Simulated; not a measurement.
**As2H3 (doublet): SPW92, PBE, BLYP over a scan of the distance As1–As2, cc-pVDZ**

Aim: run As2H3 (doublet) with these functionals over a scan of the distance As1–As2, and hold them against the top wave-function level at the same points.

Program: an electronic-structure code, Gaussian basis. Level of theory: cc-pVDZ, all electrons in the functionals. These are calculated values, not measurements.

The runs, in order: SPW92, PBE, BLYP, at 1.913 Å; 2.191 Å; 2.421 Å; 2.696 Å; 2.966 Å; 3.394 Å; 3.956 Å; 4.395 Å; 5.447 Å; 6.488 Å; 8.384 Å.

34 further runs of the same task are left out: 5 for a known fault of the program, 22 that didn't finish, 7 set aside as unsound or not needed.

## Step 1: What is computed

The geometry derives from a PBE0/def2-TZVP stationary point (not a proven minimum). One bond is set to the value named and the two fragments are kept rigid. No spin-orbit coupling is included. The filled d shell of As may be among the frozen orbitals whatever the setting's name suggests; the logs give the count.

5 atoms, charge 0, spin multiplicity 2.

Atoms are counted from 1 here; the program's logs count them from 0.

Bond lengths: As1–As2 2.421 Å, As1–H3 1.524 Å, As1–H4 1.522 Å, As2–H5 1.528 Å. Angles: As2–As1–H3 95.2°, As2–As1–H4 93.7°, H3–As1–H4 92.9°, As1–As2–H5 90.7°.

No dispersion term is added.

The geometry shown and the zero of energy belong to the point 2.421 Å. The yardstick, UCCSDT(Q), and other wave-function levels (R restricted, U unrestricted, valence and pair active spaces) come from earlier runs.

## Step 2: SPW92, 1.913 Å

Input file in.yaml:

```yaml
crystal:
  periodic: [false, false, false]
  atoms:
    - {symbol: As, position_ang: [0.038104, 0.021288, 0.947857]}
    - {symbol: As, position_ang: [-0.013654, -0.032889, -0.963675]}
    - {symbol: H, position_ang: [-1.302369, 0.728981, 1.101462]}
    - {symbol: H, position_ang: [-0.585780, -1.358509, 1.100889]}
    - {symbol: H, position_ang: [0.070807, 1.491864, -1.026578]}
basis:
  gaussian: {orbitals: cc-pVDZ}
magnetization: {spin_polarized: true, initial_magnetization: 1}
hamiltonian: {xc: {name: SPW92}}
```

Run with:

```bash
$ dft run in.yaml --threads 1 --pin off --events-out ev --progress --plain --max-ram 2393MiB
```

Standard output, shortened:

```text
Functional definition: SPW92
  name "SPW92"
  cite "Dirac, Proc. Camb. Phil. Soc. 26, 376 (1930) doi:10.1017/S0305004100016108"
  cite "Slater, Phys. Rev. 81, 385 (1951) doi:10.1103/PhysRev.81.385"
  cite "Perdew & Wang, Phys. Rev. B 45, 13244 (1992) doi:10.1103/PhysRevB.45.13244"
[...]
787 factors; integrals over basis functions are off by at most 1.1e-3 eV
[...]
mean field -121546.88609818 eV, -4466.7656766695 hartree, gradient 2.7e-5 eV, S^2 0.751161; 0 other end points of the search recorded, 0 dependent functions left out
reference -121546.88612139 eV, -4466.7656775228 hartree; 35, 34 occupied and 34, 35 virtual orbitals, 787 factors
Total energy: -121546.88612139 eV, -4466.7656775228 hartree
```

It took 2 s on 1 thread of Arm Neoverse V1, shared host.

From the report: ⟨S²⟩ of the determinant 0.751 (pure doublet: 0.75).

## Step 3: SPW92, 2.191 Å

Input file in.yaml:

```yaml
crystal:
  periodic: [false, false, false]
  atoms:
    - {symbol: As, position_ang: [0.041840, 0.025199, 1.085835]}
    - {symbol: As, position_ang: [-0.017440, -0.036852, -1.103484]}
    - {symbol: H, position_ang: [-1.298633, 0.732892, 1.239440]}
    - {symbol: H, position_ang: [-0.582044, -1.354598, 1.238867]}
    - {symbol: H, position_ang: [0.067021, 1.487901, -1.166387]}
basis:
  gaussian: {orbitals: cc-pVDZ}
magnetization: {spin_polarized: true, initial_magnetization: 1}
hamiltonian: {xc: {name: SPW92}}
```

Same command.

Standard output, shortened:

```text
Functional definition: SPW92
  name "SPW92"
  cite "Dirac, Proc. Camb. Phil. Soc. 26, 376 (1930) doi:10.1017/S0305004100016108"
  cite "Slater, Phys. Rev. 81, 385 (1951) doi:10.1103/PhysRev.81.385"
  cite "Perdew & Wang, Phys. Rev. B 45, 13244 (1992) doi:10.1103/PhysRevB.45.13244"
[...]
788 factors; integrals over basis functions are off by at most 1.2e-3 eV
[...]
mean field -121549.11616771 eV, -4466.8476302132 hartree, gradient 2.9e-5 eV, S^2 0.751174; 0 other end points of the search recorded, 0 dependent functions left out
reference -121549.11619122 eV, -4466.8476310772 hartree; 35, 34 occupied and 34, 35 virtual orbitals, 788 factors
Total energy: -121549.11619122 eV, -4466.8476310772 hartree
```

Wall time 2 s (1 thread of Arm Neoverse V1, shared host).

From the report: ⟨S²⟩ of the determinant 0.751 (pure doublet: 0.75).

## Step 4: SPW92, 2.421 Å

Input file in.yaml:

```yaml
crystal:
  periodic: [false, false, false]
  atoms:
    - {symbol: As, position_ang: [0.044935, 0.028439, 1.200164]}
    - {symbol: As, position_ang: [-0.020577, -0.040135, -1.219332]}
    - {symbol: H, position_ang: [-1.295538, 0.736132, 1.353769]}
    - {symbol: H, position_ang: [-0.578949, -1.351358, 1.353196]}
    - {symbol: H, position_ang: [0.063884, 1.484618, -1.282235]}
basis:
  gaussian: {orbitals: cc-pVDZ}
magnetization: {spin_polarized: true, initial_magnetization: 1}
hamiltonian: {xc: {name: SPW92}}
```

Launched as before.

Standard output, shortened:

```text
Functional definition: SPW92
  name "SPW92"
  cite "Dirac, Proc. Camb. Phil. Soc. 26, 376 (1930) doi:10.1017/S0305004100016108"
  cite "Slater, Phys. Rev. 81, 385 (1951) doi:10.1103/PhysRev.81.385"
  cite "Perdew & Wang, Phys. Rev. B 45, 13244 (1992) doi:10.1103/PhysRevB.45.13244"
[...]
788 factors; integrals over basis functions are off by at most 1.3e-3 eV
[...]
mean field -121549.43047124 eV, -4466.8591806548 hartree, gradient 3.4e-6 eV, S^2 0.751520; 0 other end points of the search recorded, 0 dependent functions left out
reference -121549.43049508 eV, -4466.8591815310 hartree; 35, 34 occupied and 34, 35 virtual orbitals, 788 factors
Total energy: -121549.43049508 eV, -4466.8591815310 hartree
```

Wall time 1.9 s (1 thread of Arm Neoverse V1, shared host).

From the report: ⟨S²⟩ of the determinant 0.752 (pure doublet: 0.75).

## Step 5: SPW92, 2.696 Å

Input file in.yaml:

```yaml
crystal:
  periodic: [false, false, false]
  atoms:
    - {symbol: As, position_ang: [0.048626, 0.032302, 1.336477]}
    - {symbol: As, position_ang: [-0.024317, -0.044050, -1.357454]}
    - {symbol: H, position_ang: [-1.291847, 0.739995, 1.490082]}
    - {symbol: H, position_ang: [-0.575258, -1.347495, 1.489509]}
    - {symbol: H, position_ang: [0.060144, 1.480703, -1.420357]}
basis:
  gaussian: {orbitals: cc-pVDZ}
magnetization: {spin_polarized: true, initial_magnetization: 1}
hamiltonian: {xc: {name: SPW92}}
```

Same command.

Standard output, shortened:

```text
Functional definition: SPW92
  name "SPW92"
  cite "Dirac, Proc. Camb. Phil. Soc. 26, 376 (1930) doi:10.1017/S0305004100016108"
  cite "Slater, Phys. Rev. 81, 385 (1951) doi:10.1103/PhysRev.81.385"
  cite "Perdew & Wang, Phys. Rev. B 45, 13244 (1992) doi:10.1103/PhysRevB.45.13244"
[...]
788 factors; integrals over basis functions are off by at most 1.3e-3 eV
[...]
mean field -121549.13786575 eV, -4466.8484276016 hartree, gradient 1.9e-5 eV, S^2 0.752799; 1 other end points of the search recorded, 0 dependent functions left out
reference -121549.13788998 eV, -4466.8484284920 hartree; 35, 34 occupied and 34, 35 virtual orbitals, 788 factors
Total energy: -121549.13788998 eV, -4466.8484284920 hartree
```

Wall time 2.1 s (1 thread of Arm Neoverse V1, shared host).

From the report: ⟨S²⟩ of the determinant 0.753 (pure doublet: 0.75).

From 2.421 Å: +6.7 kcal/mol.

## Step 6: SPW92, 2.966 Å

Input file in.yaml:

```yaml
crystal:
  periodic: [false, false, false]
  atoms:
    - {symbol: As, position_ang: [0.052255, 0.036100, 1.470484]}
    - {symbol: As, position_ang: [-0.027993, -0.047898, -1.493240]}
    - {symbol: H, position_ang: [-1.288218, 0.743793, 1.624089]}
    - {symbol: H, position_ang: [-0.571629, -1.343697, 1.623516]}
    - {symbol: H, position_ang: [0.056468, 1.476855, -1.556143]}
basis:
  gaussian: {orbitals: cc-pVDZ}
magnetization: {spin_polarized: true, initial_magnetization: 1}
hamiltonian: {xc: {name: SPW92}}
```

Same command.

Standard output, shortened:

```text
Functional definition: SPW92
  name "SPW92"
  cite "Dirac, Proc. Camb. Phil. Soc. 26, 376 (1930) doi:10.1017/S0305004100016108"
  cite "Slater, Phys. Rev. 81, 385 (1951) doi:10.1103/PhysRev.81.385"
  cite "Perdew & Wang, Phys. Rev. B 45, 13244 (1992) doi:10.1103/PhysRevB.45.13244"
[...]
788 factors; integrals over basis functions are off by at most 1.3e-3 eV
[...]
mean field -121548.62107298 eV, -4466.8294358176 hartree, gradient 4.8e-5 eV, S^2 0.756329; 1 other end points of the search recorded, 0 dependent functions left out
reference -121548.62109774 eV, -4466.8294367274 hartree; 35, 34 occupied and 34, 35 virtual orbitals, 788 factors
Total energy: -121548.62109774 eV, -4466.8294367274 hartree
```

Run time: 2 s. Hardware: 1 thread of Arm Neoverse V1, shared host.

From the report: ⟨S²⟩ of the determinant 0.756 (pure doublet: 0.75).

From 2.421 Å: +18.7 kcal/mol.

## Step 7: SPW92, 3.394 Å

Input file in.yaml:

```yaml
crystal:
  periodic: [false, false, false]
  atoms:
    - {symbol: As, position_ang: [0.058006, 0.042121, 1.682910]}
    - {symbol: As, position_ang: [-0.033821, -0.053999, -1.708486]}
    - {symbol: H, position_ang: [-1.282467, 0.749814, 1.836515]}
    - {symbol: H, position_ang: [-0.565878, -1.337676, 1.835942]}
    - {symbol: H, position_ang: [0.050640, 1.470754, -1.771389]}
basis:
  gaussian: {orbitals: cc-pVDZ}
magnetization: {spin_polarized: true, initial_magnetization: 1}
hamiltonian: {xc: {name: SPW92}}
```

Same command.

Standard output, shortened:

```text
Functional definition: SPW92
  name "SPW92"
  cite "Dirac, Proc. Camb. Phil. Soc. 26, 376 (1930) doi:10.1017/S0305004100016108"
  cite "Slater, Phys. Rev. 81, 385 (1951) doi:10.1103/PhysRev.81.385"
  cite "Perdew & Wang, Phys. Rev. B 45, 13244 (1992) doi:10.1103/PhysRevB.45.13244"
[...]
790 factors; integrals over basis functions are off by at most 1.3e-3 eV
[...]
mean field -121547.79780719 eV, -4466.7991813579 hartree, gradient 3.9e-5 eV, S^2 0.783127; 3 other end points of the search recorded, 0 dependent functions left out
reference -121547.79783309 eV, -4466.7991823095 hartree; 35, 34 occupied and 34, 35 virtual orbitals, 790 factors
Total energy: -121547.79783309 eV, -4466.7991823095 hartree
```

Run time: 2.2 s. Hardware: 1 thread of Arm Neoverse V1, shared host.

From the report: ⟨S²⟩ of the determinant 0.783 (pure doublet: 0.75).

From 2.421 Å: +37.7 kcal/mol.

## Step 8: SPW92, 3.956 Å

Input file in.yaml:

```yaml
crystal:
  periodic: [false, false, false]
  atoms:
    - {symbol: As, position_ang: [0.065559, 0.050027, 1.961843]}
    - {symbol: As, position_ang: [-0.041474, -0.062009, -1.991121]}
    - {symbol: H, position_ang: [-1.274914, 0.757720, 2.115448]}
    - {symbol: H, position_ang: [-0.558325, -1.329770, 2.114875]}
    - {symbol: H, position_ang: [0.042987, 1.462744, -2.054024]}
basis:
  gaussian: {orbitals: cc-pVDZ}
magnetization: {spin_polarized: true, initial_magnetization: 1}
hamiltonian: {xc: {name: SPW92}}
```

The command is unchanged.

Standard output, shortened:

```text
Functional definition: SPW92
  name "SPW92"
  cite "Dirac, Proc. Camb. Phil. Soc. 26, 376 (1930) doi:10.1017/S0305004100016108"
  cite "Slater, Phys. Rev. 81, 385 (1951) doi:10.1103/PhysRev.81.385"
  cite "Perdew & Wang, Phys. Rev. B 45, 13244 (1992) doi:10.1103/PhysRevB.45.13244"
[...]
791 factors; integrals over basis functions are off by at most 1.3e-3 eV
[...]
mean field -121547.04703860 eV, -4466.7715911208 hartree, gradient 2.2e-5 eV, S^2 1.147257; 4 other end points of the search recorded, 0 dependent functions left out
reference -121547.04706614 eV, -4466.7715921329 hartree; 35, 34 occupied and 34, 35 virtual orbitals, 791 factors
Total energy: -121547.04706614 eV, -4466.7715921329 hartree
```

Wall time 3.1 s (1 thread of Arm Neoverse V1, shared host).

From the report: ⟨S²⟩ of the determinant 1.147 (pure doublet: 0.75).

From 2.421 Å: +55.0 kcal/mol.

## Step 9: SPW92, 4.395 Å

Input file in.yaml:

```yaml
crystal:
  periodic: [false, false, false]
  atoms:
    - {symbol: As, position_ang: [0.423544, -0.120742, 1.707904]}
    - {symbol: As, position_ang: [0.304633, -0.245211, -2.683723]}
    - {symbol: H, position_ang: [-0.916929, 0.586951, 1.861509]}
    - {symbol: H, position_ang: [-0.200340, -1.500539, 1.860936]}
    - {symbol: H, position_ang: [0.389094, 1.279542, -2.746626]}
basis:
  gaussian: {orbitals: cc-pVDZ}
magnetization: {spin_polarized: true, initial_magnetization: 1}
hamiltonian: {xc: {name: SPW92}}
```

The command is unchanged.

Standard output, shortened:

```text
Functional definition: SPW92
  name "SPW92"
  cite "Dirac, Proc. Camb. Phil. Soc. 26, 376 (1930) doi:10.1017/S0305004100016108"
  cite "Slater, Phys. Rev. 81, 385 (1951) doi:10.1103/PhysRev.81.385"
  cite "Perdew & Wang, Phys. Rev. B 45, 13244 (1992) doi:10.1103/PhysRevB.45.13244"
[...]
791 factors; integrals over basis functions are off by at most 1.3e-3 eV
[...]
mean field -121546.78089963 eV, -4466.7618106942 hartree, gradient 3.0e-5 eV, S^2 1.509277; 5 other end points of the search recorded, 0 dependent functions left out
reference -121546.78092816 eV, -4466.7618117428 hartree; 35, 34 occupied and 34, 35 virtual orbitals, 791 factors
Total energy: -121546.78092816 eV, -4466.7618117428 hartree
```

It took 6 s on 1 thread of Arm Neoverse V1, shared host.

From the report: ⟨S²⟩ of the determinant 1.509 (pure doublet: 0.75). The determinant is far from a pure spin state, so its energy mixes those of several spin states (harmless only where they are near-degenerate, as at dissociation).

From 2.421 Å: +61.1 kcal/mol.

## Step 10: SPW92, 5.447 Å

Input file in.yaml:

```yaml
crystal:
  periodic: [false, false, false]
  atoms:
    - {symbol: As, position_ang: [0.434929, -0.108825, 2.128381]}
    - {symbol: As, position_ang: [0.287555, -0.263087, -3.314439]}
    - {symbol: H, position_ang: [-0.905544, 0.598868, 2.281986]}
    - {symbol: H, position_ang: [-0.188955, -1.488622, 2.281413]}
    - {symbol: H, position_ang: [0.372016, 1.261666, -3.377342]}
basis:
  gaussian: {orbitals: cc-pVDZ}
magnetization: {spin_polarized: true, initial_magnetization: 1}
hamiltonian: {xc: {name: SPW92}}
```

Same command.

Standard output, shortened:

```text
Functional definition: SPW92
  name "SPW92"
  cite "Dirac, Proc. Camb. Phil. Soc. 26, 376 (1930) doi:10.1017/S0305004100016108"
  cite "Slater, Phys. Rev. 81, 385 (1951) doi:10.1103/PhysRev.81.385"
  cite "Perdew & Wang, Phys. Rev. B 45, 13244 (1992) doi:10.1103/PhysRevB.45.13244"
[...]
789 factors; integrals over basis functions are off by at most 1.3e-3 eV
[...]
mean field -121546.61621262 eV, -4466.7557585582 hartree, gradient 2.0e-5 eV, S^2 1.735987; 6 other end points of the search recorded, 0 dependent functions left out
reference -121546.61624301 eV, -4466.7557596751 hartree; 35, 34 occupied and 34, 35 virtual orbitals, 789 factors
Total energy: -121546.61624301 eV, -4466.7557596751 hartree
```

It took 7.5 s on 1 thread of Arm Neoverse V1, shared host.

From the report: ⟨S²⟩ of the determinant 1.736 (pure doublet: 0.75). The determinant is far from a pure spin state, so its energy mixes those of several spin states (harmless only where they are near-degenerate, as at dissociation).

From 2.421 Å: +64.9 kcal/mol.

## Step 11: SPW92, 6.488 Å

Input file in.yaml:

```yaml
crystal:
  periodic: [false, false, false]
  atoms:
    - {symbol: As, position_ang: [0.446195, -0.097032, 2.544462]}
    - {symbol: As, position_ang: [0.270656, -0.280776, -3.938560]}
    - {symbol: H, position_ang: [-0.894278, 0.610661, 2.698067]}
    - {symbol: H, position_ang: [-0.177689, -1.476829, 2.697494]}
    - {symbol: H, position_ang: [0.355117, 1.243977, -4.001463]}
basis:
  gaussian: {orbitals: cc-pVDZ}
magnetization: {spin_polarized: true, initial_magnetization: 1}
hamiltonian: {xc: {name: SPW92}}
```

The command is unchanged.

Standard output, shortened:

```text
Functional definition: SPW92
  name "SPW92"
  cite "Dirac, Proc. Camb. Phil. Soc. 26, 376 (1930) doi:10.1017/S0305004100016108"
  cite "Slater, Phys. Rev. 81, 385 (1951) doi:10.1103/PhysRev.81.385"
  cite "Perdew & Wang, Phys. Rev. B 45, 13244 (1992) doi:10.1103/PhysRevB.45.13244"
[...]
789 factors; integrals over basis functions are off by at most 1.3e-3 eV
[...]
mean field -121546.60006262 eV, -4466.7551650568 hartree, gradient 1.3e-5 eV, S^2 1.752867; 6 other end points of the search recorded, 0 dependent functions left out
reference -121546.60009557 eV, -4466.7551662675 hartree; 35, 34 occupied and 34, 35 virtual orbitals, 789 factors
Total energy: -121546.60009557 eV, -4466.7551662675 hartree
```

It took 7.5 s on 1 thread of Arm Neoverse V1, shared host.

From the report: ⟨S²⟩ of the determinant 1.753 (pure doublet: 0.75). The determinant is far from a pure spin state, so its energy mixes those of several spin states (harmless only where they are near-degenerate, as at dissociation).

From 2.421 Å: +65.3 kcal/mol.

## Step 12: SPW92, 8.384 Å

Input file in.yaml:

```yaml
crystal:
  periodic: [false, false, false]
  atoms:
    - {symbol: As, position_ang: [0.466714, -0.075554, 3.302280]}
    - {symbol: As, position_ang: [0.239877, -0.312993, -5.075287]}
    - {symbol: H, position_ang: [-0.873759, 0.632139, 3.455885]}
    - {symbol: H, position_ang: [-0.157170, -1.455351, 3.455312]}
    - {symbol: H, position_ang: [0.324338, 1.211760, -5.138190]}
basis:
  gaussian: {orbitals: cc-pVDZ}
magnetization: {spin_polarized: true, initial_magnetization: 1}
hamiltonian: {xc: {name: SPW92}}
```

Same command.

Standard output, shortened:

```text
Functional definition: SPW92
  name "SPW92"
  cite "Dirac, Proc. Camb. Phil. Soc. 26, 376 (1930) doi:10.1017/S0305004100016108"
  cite "Slater, Phys. Rev. 81, 385 (1951) doi:10.1103/PhysRev.81.385"
  cite "Perdew & Wang, Phys. Rev. B 45, 13244 (1992) doi:10.1103/PhysRevB.45.13244"
[...]
789 factors; integrals over basis functions are off by at most 1.3e-3 eV
[...]
mean field -121546.59908111 eV, -4466.7551289868 hartree, gradient 3.7e-6 eV, S^2 1.753599; 6 other end points of the search recorded, 0 dependent functions left out
reference -121546.59911771 eV, -4466.7551303320 hartree; 35, 34 occupied and 34, 35 virtual orbitals, 789 factors
Total energy: -121546.59911771 eV, -4466.7551303320 hartree
```

It took 3.7 s on 1 thread of Arm Neoverse V1, shared host.

From the report: ⟨S²⟩ of the determinant 1.754 (pure doublet: 0.75). The determinant is far from a pure spin state, so its energy mixes those of several spin states (harmless only where they are near-degenerate, as at dissociation).

From 2.421 Å: +65.3 kcal/mol.

## Step 13: PBE, 1.913 Å

Input file in.yaml:

```yaml
crystal:
  periodic: [false, false, false]
  atoms:
    - {symbol: As, position_ang: [0.038104, 0.021288, 0.947857]}
    - {symbol: As, position_ang: [-0.013654, -0.032889, -0.963675]}
    - {symbol: H, position_ang: [-1.302369, 0.728981, 1.101462]}
    - {symbol: H, position_ang: [-0.585780, -1.358509, 1.100889]}
    - {symbol: H, position_ang: [0.070807, 1.491864, -1.026578]}
basis:
  gaussian: {orbitals: cc-pVDZ}
magnetization: {spin_polarized: true, initial_magnetization: 1}
hamiltonian: {xc: {name: PBE}}
output: {orbitals: {seedname: orbitals}}
```

Launched as before.

Standard output, shortened:

```text
Functional definition: PBE
  name "PBE"
  cite "Perdew, Burke & Ernzerhof, Phys. Rev. Lett. 77, 3865 (1996) doi:10.1103/PhysRevLett.77.3865"
  parent pbe
[...]
787 factors; integrals over basis functions are off by at most 1.1e-3 eV
[...]
mean field -121708.01470757 eV, -4472.6870438480 hartree, gradient 5.0e-5 eV, S^2 0.752615; 0 other end points of the search recorded, 0 dependent functions left out
reference -121708.01473238 eV, -4472.6870447596 hartree; 35, 34 occupied and 34, 35 virtual orbitals, 787 factors
Total energy: -121708.01473238 eV, -4472.6870447596 hartree
```

It took 3.2 s on 1 thread of Arm Neoverse V1, shared host.

From the report: ⟨S²⟩ of the determinant 0.753 (pure doublet: 0.75).

## Step 14: PBE, 2.191 Å

Input file in.yaml:

```yaml
crystal:
  periodic: [false, false, false]
  atoms:
    - {symbol: As, position_ang: [0.041840, 0.025199, 1.085835]}
    - {symbol: As, position_ang: [-0.017440, -0.036852, -1.103484]}
    - {symbol: H, position_ang: [-1.298633, 0.732892, 1.239440]}
    - {symbol: H, position_ang: [-0.582044, -1.354598, 1.238867]}
    - {symbol: H, position_ang: [0.067021, 1.487901, -1.166387]}
basis:
  gaussian: {orbitals: cc-pVDZ}
magnetization: {spin_polarized: true, initial_magnetization: 1}
hamiltonian: {xc: {name: PBE}}
output: {orbitals: {seedname: orbitals}}
```

Same command.

Standard output, shortened:

```text
Functional definition: PBE
  name "PBE"
  cite "Perdew, Burke & Ernzerhof, Phys. Rev. Lett. 77, 3865 (1996) doi:10.1103/PhysRevLett.77.3865"
  parent pbe
[...]
788 factors; integrals over basis functions are off by at most 1.2e-3 eV
[...]
mean field -121710.46808832 eV, -4472.7772039275 hartree, gradient 8.7e-5 eV, S^2 0.752459; 0 other end points of the search recorded, 0 dependent functions left out
reference -121710.46811349 eV, -4472.7772048525 hartree; 35, 34 occupied and 34, 35 virtual orbitals, 788 factors
Total energy: -121710.46811349 eV, -4472.7772048525 hartree
```

It took 3.2 s on 1 thread of Arm Neoverse V1, shared host.

From the report: ⟨S²⟩ of the determinant 0.752 (pure doublet: 0.75).

## Step 15: PBE, 2.421 Å

Input file in.yaml:

```yaml
crystal:
  periodic: [false, false, false]
  atoms:
    - {symbol: As, position_ang: [0.044935, 0.028439, 1.200164]}
    - {symbol: As, position_ang: [-0.020577, -0.040135, -1.219332]}
    - {symbol: H, position_ang: [-1.295538, 0.736132, 1.353769]}
    - {symbol: H, position_ang: [-0.578949, -1.351358, 1.353196]}
    - {symbol: H, position_ang: [0.063884, 1.484618, -1.282235]}
basis:
  gaussian: {orbitals: cc-pVDZ}
magnetization: {spin_polarized: true, initial_magnetization: 1}
hamiltonian: {xc: {name: PBE}}
output: {orbitals: {seedname: orbitals}}
```

Same command.

Standard output, shortened:

```text
Functional definition: PBE
  name "PBE"
  cite "Perdew, Burke & Ernzerhof, Phys. Rev. Lett. 77, 3865 (1996) doi:10.1103/PhysRevLett.77.3865"
  parent pbe
[...]
788 factors; integrals over basis functions are off by at most 1.3e-3 eV
[...]
mean field -121710.90739437 eV, -4472.7933481270 hartree, gradient 5.5e-5 eV, S^2 0.752861; 0 other end points of the search recorded, 0 dependent functions left out
reference -121710.90741995 eV, -4472.7933490670 hartree; 35, 34 occupied and 34, 35 virtual orbitals, 788 factors
Total energy: -121710.90741995 eV, -4472.7933490670 hartree
```

It took 3.2 s on 1 thread of Arm Neoverse V1, shared host.

From the report: ⟨S²⟩ of the determinant 0.753 (pure doublet: 0.75).

[end of part 1 of 3]
